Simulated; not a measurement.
# Fe2Pt: energy landscapes, part 4 of 4

The task, for Fe2Pt: relax the cell and disturb the structure and relax it again.

DFT PBE, scalar-relativistic, plane waves, PAW.

## (9) The disturbed cell, one point

Input file input.yaml:

```yaml
crystal:
  lattice:
    - [2.7594431263, 0.0, 0.0]
    - [-1.3797215632, 2.3897478477, 0.0]
    - [0.0, 0.0, 6.1910165817]
  atoms:
    - { symbol: Fe, position: [0.3397287738, 0.6146396061, 0.6611572017], spin: 3.08 }
    - { symbol: Fe, position: [0.6730621071, 0.2813062727, 0.3600796335], spin: 3.08 }
    - { symbol: Pt, position: [-0.0127908809, 0.1040541212, -0.0212368353], spin: 0.35 }
basis:
  ecutwfc: 420
kpoints:
  mp_grid: { grid: [12, 12, 6] }
hamiltonian:
  xc: pbe
scf:
  occupations: { method: gaussian, width: 0.15 }
output:
  forces: true
  stress: true
  eigenvalues: true
  populations: true
magnetization:
  spin_polarized: true
```

The run is started by

```bash
$ dft run input.yaml --threads 1 --pin off --max-ram 2560MiB --backend cpu --events-out ev --progress --plain --runs-dir out
```

What it wrote:

```text
Warning: RAYON_NUM_THREADS=1 ignored (pool sized by the plan → 1); use --threads N
Engine: dft, x86_64-unknown-linux-gnu
Pseudopotentials: kind: paw
Pseudopotential: Fe, paw, valence charge 16, recommended cutoff 420 eV (normal), Fe.paw
Pseudopotential: Pt, paw, valence charge 18, recommended cutoff 420 eV (normal), Pt.paw
Functional definition: PBE
  parameter kappa = 0.804
  parameter beta = 0.06672455060314922
  exchange = pbe_x(kappa = kappa, mu = beta*pi^2/3)
  correlation = pbe_c(beta = beta)
Crystal: 3 atoms, lattice volume = 40.826 Å³
Basis set: ecut = 420 eV, 795 PW (Γ), exchange–correlation on 40×40×90 points (8 copies of the dense FFT grid, shifted against one another)
Bands: 34, of which v1, the nominal top of the filled ones, is band 25 counted from 1 (24 counted from 0)
Symmetry: 1 space group operations
Space group: P1 (ITA 1), of the structure as read, at distance tolerance 3.4e-5 Å
Magnetic group: BNS 1.1 (UNI 1), of the structure as read, at distance tolerance 3.4e-5 Å
k-points: 436 of 864 (time reversal used)
Non-local potential: Fe, projectors of the file, l = 0: 3, l = 1: 2, l = 2: 3, l = 3: 1
Non-local potential: Pt, projectors of the file, l = 0: 3, l = 1: 2, l = 2: 2, l = 3: 1
PAW form: soft (Blöchl's): semilocal exchange-correlation on the pseudo side does not see the compensation charge
PAW one-centre angular grid: Fe, 590 points (default); XC on 64 Gauss nodes
PAW one-centre angular grid: Pt, 590 points (default); XC on 64 Gauss nodes
Initial density: superposition of atomic densities (chi_scale 0.1, normalization cell)
Starting moments: Σ|m| = 6.51 μB on 3 of 3 sites
Initial wavefunctions: pseudopotential atomic-orbital guess
Functional: x = pbe(κ = 0.804, μ = 0.2195149727645171), c = pbe(β = 0.06672455060314922)
SCF iter   1: F=—  HF=-21483.052172 eV  |F-HF|=—  |Δ(HF+E_count)|=         —  Δρ=5.16e-2 (↑4.47e-2 ↓5.16e-2)  dr2=7.18e0  dr2_m=1.10e-1  M=5.635 μB ∫|m|=5.710 μB  β_m=0.30  ethr=3.10e-3  ⟨swp⟩=5.0  Hψ=97433  notcnv=0
Mixer restart at iter 1: flushing history
preconditioner: auto → Kerker (q_TF=auto, 2.822 Å⁻¹)  [metal: Δε(μ)=0.001 eV  Ē_g=8.469 eV  σ=0.150 eV  W_gap=0.00  n_scr=22 (ndim 8)  ℏωp=29.6 eV  f_vac=0.000  D(μ)=4.17/eV (n_scr^D=50)]
spin=Collinear: Kerker preconditioning applied to the charge; magnetization (m = ρ↑ − ρ↓) channel mixes plain (no charge-response kernel on spin).
SCF iter   2: F=—  HF=-21483.091394 eV  |F-HF|=—  |Δ(HF+E_count)|=   3.92e-2  Δρ=3.83e-2 (↑2.84e-2 ↓3.83e-2)  dr2=5.11e0  dr2_m=5.90e-2  M=5.676 μB ∫|m|=5.778 μB  β_m=0.62  ethr=3.10e-3  ⟨swp⟩=2.0  Hψ=41634  notcnv=0  defer=2174
SCF iter   3: F=—  HF=-21483.657790 eV  |F-HF|=—  |Δ(HF+E_count)|=   5.66e-1  Δρ=1.81e-2 (↑1.81e-2 ↓1.45e-2)  dr2=6.99e-1  dr2_m=8.62e-3  M=5.693 μB ∫|m|=5.868 μB  β_m=0.59  ethr=3.10e-3  ⟨swp⟩=3.0  Hψ=56509  notcnv=0  defer=2174
SCF iter   4: F=—  HF=-21483.510725 eV  |F-HF|=—  |Δ(HF+E_count)|=   1.47e-1  Δρ=1.09e-2 (↑1.09e-2 ↓7.26e-3)  dr2=2.34e-1  dr2_m=7.98e-3  M=5.783 μB ∫|m|=5.979 μB  β_m=0.68  ethr=1.40e-3  ⟨swp⟩=2.2  Hψ=47427  notcnv=0  defer=2214
SCF iter   5: F=—  HF=-21483.546043 eV  |F-HF|=—  |Δ(HF+E_count)|=   3.53e-2  Δρ=6.44e-3 (↑5.04e-3 ↓6.44e-3)  dr2=2.25e-2  dr2_m=7.49e-3  M=5.871 μB ∫|m|=6.066 μB  β_m=0.84  ethr=4.67e-4  ⟨swp⟩=2.0  Hψ=45874  notcnv=0  defer=2214
SCF iter   6: F=—  HF=-21483.560125 eV  |F-HF|=—  |Δ(HF+E_count)|=   1.41e-2  Δρ=4.09e-3 (↑4.09e-3 ↓3.74e-3)  dr2=1.91e-2  dr2_m=9.25e-4  M=5.902 μB ∫|m|=6.100 μB  β_m=0.80  ethr=4.51e-5  ⟨swp⟩=2.0  Hψ=53432  notcnv=0  defer=2214
Error: SIGTERM received: cancelled by the caller after 6 completed SCF iterations
```

Run time: 86 s. Hardware: 1 thread of Intel Xeon Platinum 8259CL at 2.50GHz (Skylake/Cascade Lake), shared host.

It was stopped at the time limit.

## (10) The disturbance

All atoms moved at random, sigma 0.25 Å a component. Displacements in the unstrained cell, with the mean shift removed:

| atom | ux (Å) | uy (Å) | uz (Å) |
| --- | --- | --- | --- |
| Fe1 | -0.048 | 0.127 | -0.138 |
| Fe2 | -0.082 | -0.180 | -0.047 |
| Pt3 | 0.130 | 0.053 | 0.186 |

## (11) The disturbed cell, one point

Input file input.yaml:

```yaml
crystal:
  lattice:
    - [2.7594431263, 0.0, 0.0]
    - [-1.3797215632, 2.3897478477, 0.0]
    - [0.0, 0.0, 6.1910165817]
  atoms:
    - { symbol: Fe, position: [0.3424293097, 0.7196685516, 0.6281868205], spin: 3.08 }
    - { symbol: Fe, position: [0.5994440893, 0.2580824064, 0.3418232811], spin: 3.08 }
    - { symbol: Pt, position: [0.0581266009, 0.022249042, 0.0299898984], spin: 0.35 }
basis:
  ecutwfc: 420
kpoints:
  mp_grid: { grid: [12, 12, 6] }
hamiltonian:
  xc: pbe
scf:
  occupations: { method: gaussian, width: 0.15 }
output:
  forces: true
  stress: true
  eigenvalues: true
  populations: true
magnetization:
  spin_polarized: true
```

The run is started by

```bash
$ dft run input.yaml --threads 1 --pin off --max-ram 2560MiB --backend cpu --events-out ev --progress --plain --runs-dir out
```

What it wrote:

```text
Warning: RAYON_NUM_THREADS=1 ignored (pool sized by the plan → 1); use --threads N
Engine: dft, x86_64-unknown-linux-gnu
Pseudopotentials: kind: paw
Pseudopotential: Fe, paw, valence charge 16, recommended cutoff 420 eV (normal), Fe.paw
Pseudopotential: Pt, paw, valence charge 18, recommended cutoff 420 eV (normal), Pt.paw
Functional definition: PBE
  parameter kappa = 0.804
  parameter beta = 0.06672455060314922
  exchange = pbe_x(kappa = kappa, mu = beta*pi^2/3)
  correlation = pbe_c(beta = beta)
Crystal: 3 atoms, lattice volume = 40.826 Å³
Basis set: ecut = 420 eV, 795 PW (Γ), exchange–correlation on 40×40×90 points (8 copies of the dense FFT grid, shifted against one another)
Bands: 34, of which v1, the nominal top of the filled ones, is band 25 counted from 1 (24 counted from 0)
Symmetry: 1 space group operations
Space group: P1 (ITA 1), of the structure as read, at distance tolerance 3.4e-5 Å
Magnetic group: BNS 1.1 (UNI 1), of the structure as read, at distance tolerance 3.4e-5 Å
k-points: 436 of 864 (time reversal used)
Non-local potential: Fe, projectors of the file, l = 0: 3, l = 1: 2, l = 2: 3, l = 3: 1
Non-local potential: Pt, projectors of the file, l = 0: 3, l = 1: 2, l = 2: 2, l = 3: 1
PAW form: soft (Blöchl's): semilocal exchange-correlation on the pseudo side does not see the compensation charge
PAW one-centre angular grid: Fe, 590 points (default); XC on 64 Gauss nodes
PAW one-centre angular grid: Pt, 590 points (default); XC on 64 Gauss nodes
Initial density: superposition of atomic densities (chi_scale 0.1, normalization cell)
Starting moments: Σ|m| = 6.51 μB on 3 of 3 sites
Initial wavefunctions: pseudopotential atomic-orbital guess
Functional: x = pbe(κ = 0.804, μ = 0.2195149727645171), c = pbe(β = 0.06672455060314922)
SCF iter   1: F=—  HF=-21482.873047 eV  |F-HF|=—  |Δ(HF+E_count)|=         —  Δρ=6.05e-2 (↑6.05e-2 ↓5.34e-2)  dr2=8.13e0  dr2_m=3.82e-1  M=5.112 μB ∫|m|=5.189 μB  β_m=0.30  ethr=3.10e-3  ⟨swp⟩=5.0  Hψ=97903  notcnv=0
Mixer restart at iter 1: flushing history
preconditioner: auto → Kerker (q_TF=auto, 2.822 Å⁻¹)  [metal: Δε(μ)=0.000 eV  Ē_g=8.495 eV  σ=0.150 eV  W_gap=0.00  n_scr=22 (ndim 8)  ℏωp=29.6 eV  f_vac=0.000  D(μ)=3.68/eV (n_scr^D=48)]
spin=Collinear: Kerker preconditioning applied to the charge; magnetization (m = ρ↑ − ρ↓) channel mixes plain (no charge-response kernel on spin).
SCF iter   2: F=—  HF=-21482.879584 eV  |F-HF|=—  |Δ(HF+E_count)|=   6.54e-3  Δρ=4.06e-2 (↑3.11e-2 ↓4.06e-2)  dr2=5.96e0  dr2_m=8.79e-2  M=5.329 μB ∫|m|=5.433 μB  β_m=0.55  ethr=3.10e-3  ⟨swp⟩=2.0  Hψ=41726  notcnv=0  defer=2234
SCF iter   3: F=—  HF=-21483.584366 eV  |F-HF|=—  |Δ(HF+E_count)|=   7.05e-1  Δρ=1.60e-2 (↑1.56e-2 ↓1.60e-2)  dr2=1.41e0  dr2_m=2.00e-2  M=5.354 μB ∫|m|=5.527 μB  β_m=0.57  ethr=3.10e-3  ⟨swp⟩=2.9  Hψ=50054  notcnv=0  defer=2234
SCF iter   4: F=—  HF=-21483.349410 eV  |F-HF|=—  |Δ(HF+E_count)|=   2.35e-1  Δρ=1.23e-2 (↑1.23e-2 ↓8.82e-3)  dr2=3.05e-1  dr2_m=1.18e-2  M=5.506 μB ∫|m|=5.710 μB  β_m=0.69  ethr=2.82e-3  ⟨swp⟩=2.1  Hψ=41903  notcnv=0  defer=2216
SCF iter   5: F=—  HF=-21483.415230 eV  |F-HF|=—  |Δ(HF+E_count)|=   6.58e-2  Δρ=9.02e-3 (↑4.56e-3 ↓9.02e-3)  dr2=3.80e-2  dr2_m=8.87e-3  M=5.578 μB ∫|m|=5.776 μB  β_m=0.83  ethr=6.09e-4  ⟨swp⟩=2.0  Hψ=47855  notcnv=0  defer=2216
Error: SIGTERM received: cancelled by the caller after 5 completed SCF iterations
```

Run time: 72 s. Hardware: 1 thread of Intel Xeon Platinum 8259CL at 2.50GHz (Skylake/Cascade Lake), shared host.

It was stopped at the time limit.

## (12) Summary of results

The summary covers parts 1 to 4. Changes of volume or cell count from the first structure of part 1.

| quantity | value |
| --- | --- |
| relaxed cell | a = 2.759 Å, b = 2.759 Å, c = 6.191 Å, α = 90.00°, β = 90.00°, γ = 120.00° |
| space group (0.01 Å) | P-3m1 (No. 164) |
| volume | 13.61 Å³/atom |
| formation energy (elements from runs with the same settings, not shown) | -0.01 eV/atom |
| total moment | 5.91 μB/cell |
| all atoms moved at random, sigma 0.15 A a component, cell strained at random, sigma 0.1 | timeout |
| all Pt atoms moved 0.5 A in one direction | timeout |
| all atoms moved at random, sigma 0.25 A a component | timeout |

What this shows: The cell grew by 9.6 % in volume on relaxing. The shape changed too: the edges of the input's cell moved by +5.4, +5.4, -1.4 %. Test of stability by relaxation, step 6: this part did not finish, so it gives no result. Test of stability by relaxation, step 8: this part did not finish, so it gives no result. Symmetry broken, then relaxed, step 10: this part did not finish, so it gives no result. Spin-orbit coupling is left out for Pt.
